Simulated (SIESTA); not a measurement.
# SbAs under changes of volume

One of the cells (27.131 Å³/atom); the others are scaled copies at fixed shape and fractional positions:

```
Sb As
1.0
     2.04618    1.18136    3.74121
    -2.04618    1.18136    3.74121
     0.00000   -2.36272    3.74121
Sb As
1 1
Direct
  0.77090 0.77090 0.77090
  0.22910 0.22910 0.22910
```

The cell is a database's computed one.

```yaml
Program: SIESTA 5.4.2
Functional: PBEsol
Potentials_or_basis: PseudoDojo 0.4 standard (PBEsol files)
Basis: DZP (energy shift 0.003 Ry; two zetas on semicore shells)
Grid_cutoff: 500 Ry
Energy_shift: 0.003 Ry
k_mesh: 8 × 8 × 8
Occupations: fermi-dirac, width 0.05 eV
Spin: no spin polarisation
```

| volume (Å³/atom) | energy over the lowest point (meV/atom) | pressure (GPa) | largest force (eV/Å) |
| --- | --- | --- | --- |
| 25.003 | 15.37 | 3.9 | 0.849 |
| 25.535 | 5.12 | 2.3 | 0.707 |
| 26.067 | 0.00 | 0.8 | 0.562 |
| 27.131 | ? | ? | ? |
| 27.663 | 12.96 | -2.8 | 0.200 |
| 28.194 | 23.77 | -3.7 | 0.087 |

Problem. What does the run at 27.131 Å³/atom give?

Solution. Energy over the lowest point 5.44 meV/atom; pressure -1.7 GPa; largest force 0.315 eV/Å.

Worked out: A Birch-Murnaghan fit of order 3 (a polynomial in V^(-2/3)) to the other rows has its minimum at 26.30 Å³/atom with B0 = V·E''(V) = 69 GPa and B' = 7.2 at fixed shape and positions, which overstates the stiffness. It gives 4.88 meV/atom at 27.131 Å³/atom, against the run's 5.44, and -dE/dV = -1.9 GPa, against -1.7.

Energies are extrapolated to zero smearing.

Caveats: the basis of atomic orbitals isn't converged, which shifts pressures, moduli and gaps.

Timing: 6 timed runs behind this (PBEsol single point; inputs of 2 atoms) took 27 to 29 s of wall time each (median 27 s), on one thread of Arm Neoverse V2. Launch command of the longest: `siesta < SbAs.fdf > SbAs.out 2>&1`. The hosts were shared with other jobs, which can slow a run.
